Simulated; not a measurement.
# CaHI under changes of volume

One of the cells (24.697 Å³/atom); the others are scaled copies at fixed shape and fractional positions:

```
CELL_PARAMETERS angstrom
4.07100 0.00000 0.00000
0.00000 4.07100 0.00000
0.00000 0.00000 8.94100
ATOMIC_POSITIONS crystal
I 0.50000 0.00000 0.32500
I 0.00000 0.50000 0.67500
Ca 0.50000 0.00000 0.84000
Ca 0.00000 0.50000 0.16000
H 0.50000 0.50000 0.00000
H 0.00000 0.00000 0.00000
```

| Item | Value |
| --- | --- |
| Program | unnamed code |
| Functional | PBE |
| Potentials or basis | built-in PAW |
| Cutoff | 420 eV (not typed: the program's choice for these potentials) |
| k mesh | 7 × 7 × 3 |
| Occupations | fermi-dirac, width 0.05 eV |
| Spin | no spin polarisation |

```tsv
volume (Å³/atom)	energy over the lowest point (meV/atom)	pressure (GPa)	gap on the mesh (eV)	largest force (eV/Å)
23.215	1.67	0.9	3.32	0.974
23.709	0.00	0.2	3.34	0.953
24.203	0.49	-0.5	3.35	0.934
24.697	2.94	-1.1	3.36	0.916
25.191	7.16	-1.6	3.36	0.899
25.684	12.95	-2.1	3.36	0.884
26.178	?	?	?	?
```

What does the run at 26.178 Å³/atom give?

Energy over the lowest point 20.16 meV/atom; pressure -2.6 GPa; gap on the mesh 3.36 eV; largest force 0.870 eV/Å.

Worked out: A Birch-Murnaghan fit of order 3 (a polynomial in V^(-2/3)) to the other rows has its minimum at 23.84 Å³/atom with B0 = V·E''(V) = 33 GPa and B' = 4.0 at fixed shape and positions, which overstates the stiffness. It gives 20.19 meV/atom at 26.178 Å³/atom, against the run's 20.16, and -dE/dV = -2.6 GPa, against -2.6. 

Energies are extrapolated to zero smearing.

Caveats: odd divisions of the mesh miss points on the zone boundary, where band edges often lie, so the gap on the mesh can be too wide; spin-orbit coupling is left out, which moves the levels of the heavy elements.

A mesh can miss the band edges.

Run times: 7 timed runs behind this (PBE single point; inputs of 6 atoms) took 3.7 to 4.7 s of wall time each (median 4.1 s), on one thread of Intel Xeon at 2.3 GHz. Launch command: `dft run input.yaml --threads 1 --pin off --max-ram 3584MiB --backend cpu --events-out ev --progress --plain --runs-dir out`. The hosts were shared, and the program was a development build.
